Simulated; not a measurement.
# B2O3: phonons, part 2 of 3

Aim: for B2O3, 3 runs in a chain (phonons).

DFT LDA, scalar-relativistic, plane waves, PAW.

## (3) Zone-centre phonons at 11.3 GPa

It takes the final geometry of an earlier run.

input.yaml

```yaml
crystal:
  lattice:
    - [3.8089432021, -2.2222024135, 0.0]
    - [3.8089432021, 2.2222024135, 0.0]
    - [0.0, 0.0, 4.0328905803]
  atoms:
    - { symbol: B, position: [1.0015574363, 0.6716828919, 0.5677551892] }
    - { symbol: B, position: [-0.0015574363, 0.3283171081, 0.0677551892] }
    - { symbol: B, position: [0.6716828919, 1.0015574363, 0.0677551892] }
    - { symbol: B, position: [0.3283171081, -0.0015574363, 0.5677551892] }
    - { symbol: O, position: [0.2682189016, 0.7317810984, 0.4879321824] }
    - { symbol: O, position: [0.7317810984, 0.2682189016, -0.0120678176] }
    - { symbol: O, position: [0.0653958125, 0.335964047, 0.4245787196] }
    - { symbol: O, position: [0.9346041875, 0.664035953, 0.9245787196] }
    - { symbol: O, position: [0.335964047, 0.0653958125, 0.9245787196] }
    - { symbol: O, position: [0.664035953, 0.9346041875, 0.4245787196] }
scf:
  occupations: { method: fixed }
output: {}
hamiltonian:
  xc: lda
basis:
  ecutwfc: 600
kpoints:
  mp_grid: { grid: [6, 6, 6] }
phonons:
  method: dfpt
  dielectric: true
  eigenvectors: true
  rigid_motions: translations
  raman: true
```

Launch:

```bash
$ dft run input.yaml --threads 4 --pin off --max-ram 10240MiB --backend cpu --events-out ev --progress --plain --runs-dir out
```

The log of the run:

```text
Warning: RAYON_NUM_THREADS=4 ignored (pool sized by the plan → 4); use --threads N
[... 7 set-up lines as earlier in the session ...]
Crystal: 10 atoms, lattice volume = 68.271 Å³
Basis set: ecut = 600 eV, 2267 PW (Γ), exchange–correlation on 72×72×72 points (8 copies of the dense FFT grid, shifted against one another)
Bands: 34, of which v1, the nominal top of the filled ones, is band 24 counted from 1 (23 counted from 0)
[... 1 set-up line as earlier in the session ...]
k-points: 112 of 216 (irreducible under 1 space group operation, time reversal used)
[... 10 set-up lines as earlier in the session ...]
SCF iter   1: F=—  HF=-3940.460685 eV  |F-HF|=—  |Δ(HF+E_count)|=         —  Δρ=1.07e-2  dr2=5.49e-2  ethr=1.77e-3  ⟨swp⟩=5.0  Hψ=14918  notcnv=0  defer=844
preconditioner: auto → Resta (q_TF=auto, 2.573 Å⁻¹)  ε∞=3.4  [insulator: Δε(μ)=8.731 eV  Ē_g=19.978 eV  n_scr=20 (ndim 8)  ℏωp=31.1 eV  f_vac=0.006  ε∞_Penn≈3.4]
SCF iter   2: F=—  HF=-3940.445691 eV  |F-HF|=—  |Δ(HF+E_count)|=   1.50e-2  Δρ=3.74e-3  dr2=4.57e-3  ethr=1.14e-4  ⟨swp⟩=2.9  Hψ=7452  notcnv=0  defer=895
SCF iter   3: F=—  HF=-3940.444417 eV  |F-HF|=—  |Δ(HF+E_count)|=   1.27e-3  Δρ=1.45e-3  dr2=8.49e-4  ethr=9.52e-6  ⟨swp⟩=2.0  Hψ=3686  notcnv=0  defer=896
SCF iter   4: F=—  HF=-3940.444148 eV  |F-HF|=—  |Δ(HF+E_count)|=   2.69e-4  Δρ=2.02e-4  dr2=2.19e-5  ethr=1.77e-6  ⟨swp⟩=2.6  Hψ=6072  notcnv=0  defer=840
SCF iter   5: F=—  HF=-3940.444147 eV  |F-HF|=—  |Δ(HF+E_count)|=   1.83e-6  Δρ=1.35e-4  dr2=9.39e-6  ethr=4.57e-8  ⟨swp⟩=2.0  Hψ=5604  notcnv=0  defer=609
SCF iter   6: F=—  HF=-3940.444145 eV  |F-HF|=—  |Δ(HF+E_count)|=   1.70e-6  Δρ=1.80e-5  dr2=1.06e-7  ethr=1.96e-8  ⟨swp⟩=2.0  Hψ=5577  notcnv=0  defer=478
SCF iter   7: F=—  HF=-3940.444149 eV  |F-HF|=—  |Δ(HF+E_count)|=   4.04e-6  Δρ=4.11e-6  dr2=1.07e-8  ethr=2.21e-10  ⟨swp⟩=2.6  Hψ=5688  notcnv=0  defer=463
SCF iter   8: F=—  HF=-3940.444149 eV  |F-HF|=—  |Δ(HF+E_count)|=  1.28e-10  Δρ=9.07e-7  dr2=5.45e-10  ethr=2.24e-11  ⟨swp⟩=2.5  Hψ=5667  notcnv=0  defer=463
SCF iter   9: F=-3940.444149 eV  HF=-3940.444149 eV  |F-HF|=2.73e-12  |Δ(HF+E_count)|=  3.96e-11  Δρ=1.11e-7  dr2=6.26e-12  ethr=1.00e-12  ⟨swp⟩=15.3  Hψ=23659  notcnv=0
SCF 1 converged in 9 iterations: F = -3940.444149 eV  dr2 = 6.26e-12
NSCF: frozen V_eff on 2 k-points
DFPT response loops at Γ: preconditioner auto → none (the input reference at scf.mixing.eps_inf says where Resta's filter doesn't serve); β = 0.50; Broyden in place of MSR1
── the response to a field inside a basis, on 6×6×6 k-points: an SCF that follows is theirs, and a resumed run solves both again ──
Bands: 25, of which v1, the nominal top of the filled ones, is band 24 counted from 1 (23 counted from 0)
k-points: 36 of 216 (time reversal used)
Initial density: handed on by an earlier stage of this run
Initial wavefunctions: pseudopotential atomic-orbital guess (no wavefunctions were taken with the density)
Eigensolver: Dense (36 Hₖ)
SCF iter   1: F=—  HF=-3940.420624 eV  |F-HF|=—  |Δ(HF+E_count)|=         —  Δρ=2.68e-4  dr2=5.49e-6  ethr=1.00e-1
preconditioner: auto → Resta (q_TF=auto, 2.573 Å⁻¹)  ε∞=4.1  [insulator: Δε(μ)=8.908 eV  Ē_g=17.698 eV  n_scr=20 (ndim 8)  ℏωp=31.1 eV  f_vac=0.006  ε∞_Penn≈4.1]
SCF iter   2: F=—  HF=-3940.420627 eV  |F-HF|=—  |Δ(HF+E_count)|=   2.78e-6  Δρ=1.42e-4  dr2=1.61e-6  ethr=1.14e-8
SCF iter   3: F=—  HF=-3940.420628 eV  |F-HF|=—  |Δ(HF+E_count)|=   1.14e-6  Δρ=6.68e-6  dr2=1.53e-8  ethr=3.35e-9
SCF iter   4: F=—  HF=-3940.420628 eV  |F-HF|=—  |Δ(HF+E_count)|=   2.53e-9  Δρ=2.31e-6  dr2=1.58e-9  ethr=3.19e-11
SCF iter   5: F=—  HF=-3940.420628 eV  |F-HF|=—  |Δ(HF+E_count)|=  2.51e-10  Δρ=5.46e-7  dr2=1.47e-10  ethr=3.29e-12
SCF iter   6: F=-3940.420628 eV  HF=-3940.420628 eV  |F-HF|=9.09e-12  |Δ(HF+E_count)|=  6.37e-12  Δρ=1.95e-7  dr2=1.46e-11  ethr=1.00e-12
SCF 1 converged in 6 iterations: F = -3940.420628 eV  dr2 = 1.46e-11
DFPT response loops at Γ: mixed as the last ones told, above
DFPT response loops at Γ: mixed as the last ones told, above
DFPT response loops at Γ: mixed as the last ones told, above
SCF converged after 9 iterations
Free energy (F): -3940.444149 eV
Harris-Foulkes:  -3940.444149 eV  (|F-HF|=2.73e-12)
Internal energy: -3940.444149 eV  (E = F + TS)
E sigma→0 (E₀):  -3940.444149 eV
Fermi energy:    6.816958 eV
--- Per-component energies (eV) ---
  E_band       = -72.899501
  E_kinetic    = 1271.856880
  E_local      = -2256.336036  (includes V_loc(G=0)·N_el)
  E_nonlocal   = 351.658194
  E_hartree    = 759.094917
  E_xc         = -565.043459
  E_vxc        = -714.594695  (∫ρ·V_xc dr)
  E_paw        = -1182.213084  (= ΣΔE_a)
  E_vpaw       = -243.677494  (= ΣTr[D̂ρ^β])
  E_aug_tail   = 0.003813  (compensation charges beyond the density's cutoff)
  E_ewald      = -2320.230240
  E_core_change = 0.764866  (= ΣΔE_core)
  E_smearing   = -0.000000  (= −TS)
  E_closure    = -0.000000  (closes the sum)
  Σ components = -3940.444149   (vs F -3940.444149, Δ=0.00e0)
--- Band table (eV; the first three rows and the last of 112) ---
  k-point 0: bands = ["-15.6974", "-12.3827", "-12.2368", "-11.9837", "-10.9490", "-10.8409", "-3.7037", "-2.7670", "-2.7080", "-1.6461", "-1.1957", "-0.2832", "0.8838", "1.0731", "1.7200", "2.4430", "4.8283", "4.9337", "5.0589", "5.3925", "5.4214", "5.8739", "6.4195", "6.5609", "15.6262", "16.1083", "16.2786", "17.8891", "18.0073", "19.2290", "20.1852", "20.2690", "20.5726", "20.8061"]
  k-point 1: bands = ["-15.5469", "-12.7579", "-12.2005", "-11.9792", "-10.8928", "-10.8311", "-3.1494", "-3.0977", "-3.0823", "-1.5084", "-1.0738", "0.0732", "1.0740", "1.2919", "1.4298", "2.2347", "4.2867", "4.9797", "5.2533", "5.3772", "5.6466", "5.6510", "6.4504", "6.5351", "15.9978", "16.5799", "16.6136", "17.7323", "18.0124", "19.0705", "19.2131", "19.9881", "20.2738", "20.7812"]
  k-point 2: bands = ["-15.1064", "-13.5662", "-12.1134", "-11.9830", "-10.8262", "-10.8110", "-3.6384", "-3.5943", "-1.7819", "-1.1293", "-0.7422", "-0.0242", "0.8205", "1.5996", "1.6034", "1.9536", "3.7958", "4.2772", "5.1055", "5.2929", "5.6944", "6.0620", "6.5893", "6.7197", "16.7264", "16.8401", "16.9317", "17.5818", "18.2881", "18.7828", "19.0920", "19.3693", "19.7456", "20.5536"]
  k-point 111: bands = ["-13.9833", "-13.9833", "-12.3247", "-12.3247", "-11.4062", "-11.4062", "-3.1117", "-3.1117", "-0.6915", "-0.6915", "0.6984", "0.6984", "0.8253", "0.8253", "1.4612", "1.4612", "3.4692", "3.4692", "5.0865", "5.0865", "5.3948", "5.3948", "6.2696", "6.2696", "16.5543", "16.5543", "16.6250", "16.6250", "19.1834", "19.1834", "19.4746", "19.4746", "20.4262", "20.4262"]
--- Phonons (Γ-DFPT): 9 representative perturbations + reference, on 112 of 216 k-points (Σ response iterations 32) ---
  k mesh reduced under 1 symmetry operation, with k and −k counted as one. Each operation leaves every solved perturbation unchanged. A smaller set is not considered because the run solves the response to a homogeneous field
  ASR residual: 2.475e-5 → 0.000e0 eV/Å²; symmetrization residual: 6.957e-6 eV/Å²
  ASR residual per site (eV/Å²): 1.13e-5 1.13e-5 1.13e-5 1.13e-5 1.48e-5 1.48e-5 2.47e-5 2.47e-5 2.47e-5 2.47e-5
  Γ frequencies (cm⁻¹): 0.00 0.00 0.00 321.89 330.00 349.98 379.40 485.82 534.85 573.52 601.81 609.44 687.51 732.43 757.13 863.49 865.26 885.39 924.44 928.34 936.54 944.37 958.49 1013.75 1043.32 1086.82 1173.10 1232.29 1290.43 1292.64
  ε∞ (high-frequency dielectric tensor):
        3.153199     0.000000     0.000000
        0.000000     3.020462     0.000000
        0.000000     0.000000     3.071163
  ε⁰ (static dielectric tensor: ions relaxed, cell fixed):
        5.912462     0.000000    -0.000000
        0.000000     5.785916     0.000000
       -0.000000     0.000000     6.050137
  ε⁰ − ε∞ (ionic part):
        2.759264     0.000000    -0.000000
        0.000000     2.765454     0.000000
       -0.000000     0.000000     2.978974
  softest optical mode at Γ: 321.89 cm⁻¹; the repairs (sum rule, projections) moved no ω² at Γ by more than (2.43 cm⁻¹)²
  Born effective charges Z* (e; rows j = field, columns β = displacement):
    site 0:
         2.76385   -0.22920   -0.13863
         0.12057    2.35901    0.06105
         0.05423    0.01722    2.44347
    site 1:
         2.76385   -0.22920    0.13863
         0.12057    2.35901   -0.06105
        -0.05423   -0.01722    2.44347
    site 2:
         2.76385    0.22920   -0.13863
        -0.12057    2.35901   -0.06105
         0.05423   -0.01722    2.44347
    site 3:
         2.76385    0.22920    0.13863
        -0.12057    2.35901    0.06105
        -0.05423    0.01722    2.44347
    site 4:
        -2.77183    0.00000    0.00000
         0.00000   -1.14161   -0.06719
        -0.00000   -0.03152   -1.10161
    site 5:
        -2.77183    0.00000    0.00000
         0.00000   -1.14161    0.06719
        -0.00000    0.03152   -1.10161
    site 6:
        -1.37793   -0.45302   -0.37420
        -0.49438   -1.78821    0.11617
        -0.23042    0.17290   -1.89266
    site 7:
        -1.37793   -0.45302    0.37420
        -0.49438   -1.78821   -0.11617
         0.23042   -0.17290   -1.89266
    site 8:
        -1.37793    0.45302   -0.37420
         0.49438   -1.78821   -0.11617
        -0.23042   -0.17290   -1.89266
    site 9:
        -1.37793    0.45302    0.37420
         0.49438   -1.78821    0.11617
         0.23042    0.17290   -1.89266
  Z* charge neutrality: 7.738e-5 e pre-enforcement
  k-mesh period / interband length: 24.2 Å / 1.05 Å = 23.02 at k = (0.0000, 0.0000, 0.0000), direct gap 9.065 eV — 14 or more, which is no proof of convergence
  Raman tensors (in the event stream and the table raman_tensors.tsv): an entry may err by 1.8e-3 Å², one of the second-order susceptibility by 2.4e-3 pm/V (basis, points and sum rule); their sum over the sites missed zero by 6.845e-5 Å² ahead of its enforcement
  optical modes at Γ without the LO–TO term, one row a degenerate level:
      ω (cm⁻¹)  modes    IR ((D/Å)²/amu)  static Raman (Å⁴/amu)  depolarisation
        321.89      1             0.3787                 2.9426           0.071
        330.00      1             0.2563                 0.0388           0.750
        349.98      1             0.0472                 7.4074           0.003
        379.40      1             0.0000                 0.1872           0.750
        485.82      1             0.1259                 0.1987           0.750
        534.85      1             2.9160                 0.4787           0.599
        573.52      1             0.0000                 0.2818           0.750
        601.81      1             0.6510                 0.0076           0.750
        609.44      1             4.2730                 0.1981           0.750
        687.51      1             0.0000                 0.0180           0.750
        732.43      1             7.9664                 0.0179           0.750
        757.13      1             2.0910                 1.6771           0.368
        863.49      1             0.0000                 0.3903           0.750
        865.26      1             4.8982                 0.6456           0.310
        885.39      1             1.4772                 0.0058           0.750
        924.44      1            10.0133                 1.0705           0.750
        928.34      1             0.0000                 0.2646           0.750
        936.54      1            61.9670                 0.0716           0.750
        944.37      1            60.3412                 1.1071           0.268
        958.49      1             0.0780                 0.0831           0.750
       1013.75      1             0.0000                 1.7420           0.750
       1043.32      1            30.3110                 0.3981           0.750
       1086.82      1             0.0226                 0.0946           0.750
       1173.10      1             4.6438                 0.0073           0.750
       1232.29      1             4.9684                 1.3408           0.281
       1290.43      1             0.0000                 0.0205           0.750
       1292.64      1            50.5066                 0.3922           0.750
  optical modes at Γ + LO–TO along q̂ = [1.0000, 0.0000, 0.0000]:
      ω (cm⁻¹)  modes    IR ((D/Å)²/amu)  static Raman (Å⁴/amu)  depolarisation
        321.89      1             0.3787                 2.9426           0.071
        330.00      1             0.2563                 0.0388           0.750
        349.98      1             0.0472                 7.4074           0.003
        379.40      1             0.0000                 0.1872           0.750
        485.82      1             0.1259                 0.1987           0.750
        534.85      1             2.9160                 0.4787           0.599
        573.52      1             0.0000                 0.2818           0.750
        603.95      1             0.1041                 0.0004           0.750
        609.44      1             4.2730                 0.1981           0.750
        687.51      1             0.0000                 0.0180           0.750
        754.39      1             1.3071                 0.1867           0.750
        757.13      1             2.0910                 1.6771           0.368
        863.49      1             0.0000                 0.3903           0.750
        865.26      1             4.8982                 0.6456           0.310
        887.60      1             0.1036                 0.0147           0.750
        928.34      1             0.0000                 0.2646           0.750
        936.54      1            61.9670                 0.0716           0.750
        943.53      1             1.1410                 0.8268           0.750
        944.37      1            60.3412                 1.1071           0.268
        958.49      1             0.0780                 0.0831           0.750
       1013.75      1             0.0000                 1.7420           0.750
       1086.82      1             0.0226                 0.0946           0.750
       1120.17      1             6.9124                 1.1587           0.750
       1173.10      1             4.6438                 0.0073           0.750
       1232.29      1             4.9684                 1.3408           0.281
       1290.43      1             0.0000                 0.0205           0.750
       1558.78      1            91.3571                 1.3836           0.750
  optical modes at Γ + LO–TO along q̂ = [0.0000, 1.0000, 0.0000]:
      ω (cm⁻¹)  modes    IR ((D/Å)²/amu)  static Raman (Å⁴/amu)  depolarisation
        321.89      1             0.3787                 2.9426           0.071
        331.95      1             0.0607                 0.0334           0.750
        349.98      1             0.0472                 7.4074           0.003
        379.40      1             0.0000                 0.1872           0.750
        486.39      1             0.0228                 0.1990           0.750
        534.85      1             2.9160                 0.4787           0.599
        573.52      1             0.0000                 0.2818           0.750
        601.81      1             0.6510                 0.0076           0.750
        624.68      1             0.7571                 0.2337           0.750
        687.51      1             0.0000                 0.0180           0.750
        732.43      1             7.9664                 0.0179           0.750
        757.13      1             2.0910                 1.6771           0.368
        863.49      1             0.0000                 0.3903           0.750
        865.26      1             4.8982                 0.6456           0.310
        885.39      1             1.4772                 0.0058           0.750
        924.44      1            10.0133                 1.0705           0.750
        928.34      1             0.0000                 0.2646           0.750
        944.37      1            60.3412                 1.1071           0.268
        958.46      1             0.0004                 0.0759           0.750
       1013.75      1             0.0000                 1.7420           0.750
       1043.32      1            30.3110                 0.3981           0.750
       1086.71      1             0.0264                 0.0752           0.750
       1137.88      1             8.7870                 0.3481           0.750
       1232.29      1             4.9684                 1.3408           0.281
       1290.43      1             0.0000                 0.0205           0.750
       1292.64      1            50.5066                 0.3922           0.750
       1294.72      1            61.7124                 1.1682           0.750
  optical modes at Γ + LO–TO along q̂ = [0.0000, 0.0000, 1.0000]:
      ω (cm⁻¹)  modes    IR ((D/Å)²/amu)  static Raman (Å⁴/amu)  depolarisation
        324.68      1             0.0831                 3.1827           0.060
        330.00      1             0.2563                 0.0388           0.750
        350.34      1             0.0125                 7.1059           0.003
        379.40      1             0.0000                 0.1872           0.750
        485.82      1             0.1259                 0.1987           0.750
        547.07      1             0.5712                 0.4233           0.538
        573.52      1             0.0000                 0.2818           0.750
        601.81      1             0.6510                 0.0076           0.750
        609.44      1             4.2730                 0.1981           0.750
        687.51      1             0.0000                 0.0180           0.750
        732.43      1             7.9664                 0.0179           0.750
        761.50      1             0.1999                 1.6632           0.319
        863.49      1             0.0000                 0.3903           0.750
        870.52      1             0.1552                 0.8279           0.178
        885.39      1             1.4772                 0.0058           0.750
        924.44      1            10.0133                 1.0705           0.750
        928.34      1             0.0000                 0.2646           0.750
        936.54      1            61.9670                 0.0716           0.750
        958.49      1             0.0780                 0.0831           0.750
       1013.75      1             0.0000                 1.7420           0.750
       1043.32      1            30.3110                 0.3981           0.750
       1086.82      1             0.0226                 0.0946           0.750
       1173.10      1             4.6438                 0.0073           0.750
       1176.94      1            17.7241                 1.4667           0.367
       1290.43      1             0.0000                 0.0205           0.750
       1292.64      1            50.5066                 0.3922           0.750
       1328.01      1            56.8948                 5.9041           0.679
```

Wall time 6.4 min (4 threads of AMD EPYC 7R43 (Zen 3), shared host); peak memory 2 GiB.

The optical modes at Γ, the three translations left out and without the macroscopic field of LO modes (i: imaginary):

```csv
cm⁻¹,modes,IR intensity ((D/Å)²/amu),Raman activity (Å⁴/amu)
322,1,0.38,2.9
330,1,0.26,0.0
350,1,0.05,7.4
379,1,0.00,0.2
486,1,0.13,0.2
535,1,2.92,0.5
574,1,0.00,0.3
602,1,0.65,0.0
609,1,4.27,0.2
688,1,0.00,0.0
732,1,7.97,0.0
757,1,2.09,1.7
863,1,0.00,0.4
865,1,4.90,0.6
885,1,1.48,0.0
924,1,10.01,1.1
928,1,0.00,0.3
937,1,61.97,0.1
944,1,60.34,1.1
958,1,0.08,0.1
1014,1,0.00,1.7
1043,1,30.31,0.4
1087,1,0.02,0.1
1173,1,4.64,0.0
1232,1,4.97,1.3
1290,1,0.00,0.0
1293,1,50.51,0.4
```

Displacements in the lowest optical mode (322 cm⁻¹), eigenvector over the root of the mass, scaled so that the longest move is 1.

```csv
atom,x,y,z
B1,-0.07,0.41,0.09
B2,0.07,-0.41,0.09
B3,-0.07,-0.41,0.09
B4,0.07,0.41,0.09
O5,0.00,0.97,-0.26
O6,0.00,-0.97,-0.26
O7,0.17,0.28,0.07
O8,-0.17,-0.28,0.07
O9,0.17,-0.28,0.07
O10,-0.17,0.28,0.07
```

Displacements in the highest mode (1293 cm⁻¹), eigenvector over the root of the mass, scaled so that the longest move is 1.

| atom | x | y | z |
| --- | --- | --- | --- |
| B1 | 0.55 | -0.42 | -0.27 |
| B2 | 0.55 | -0.42 | 0.27 |
| B3 | 0.55 | 0.42 | -0.27 |
| B4 | 0.55 | 0.42 | 0.27 |
| O5 | -1.00 | 0.00 | 0.00 |
| O6 | -1.00 | 0.00 | 0.00 |
| O7 | 0.13 | 0.11 | 0.02 |
| O8 | 0.13 | 0.11 | -0.02 |
| O9 | 0.13 | -0.11 | 0.02 |
| O10 | 0.13 | -0.11 | -0.02 |

Diagonal Born charges in e, distinct sites:

| atom | Z*xx | Z*yy | Z*zz | mean |
| --- | --- | --- | --- | --- |
| B1 | 2.76 | 2.36 | 2.44 | 2.52 |
| O5 | -2.77 | -1.14 | -1.10 | -1.67 |
| O7 | -1.38 | -1.79 | -1.89 | -1.69 |

Each polar mode adds Δε = (4.92064×10⁷/V)·S/ν² along z (S its oscillator strength in e²/amu, ν in cm⁻¹, V = 68.27 Å³):

```
ν (cm⁻¹)    S_zz    Δε
   321.9  0.0164  0.11
   350.0  0.0021  0.01
   534.9  0.1264  0.32
   757.1  0.0906  0.11
   865.3  0.2123  0.20
   944.4  2.6155  2.11
  1232.3  0.2154  0.10
```

The sum is 2.98; with ε∞,zz = 3.07 that makes 6.05, and the run's static tensor has 6.05.

Static, clamped-ion nonlinear coefficients d = χ⁽²⁾/2 (pm/V; columns xx yy zz yz xz xy):

```
x    0.0  0.0  0.0  0.0 -1.0  0.0
y    0.0  0.0  0.0 -0.6  0.0  0.0
z   -1.0 -0.6  1.1  0.0  0.0  0.0
```

[end of part 2 of 3]
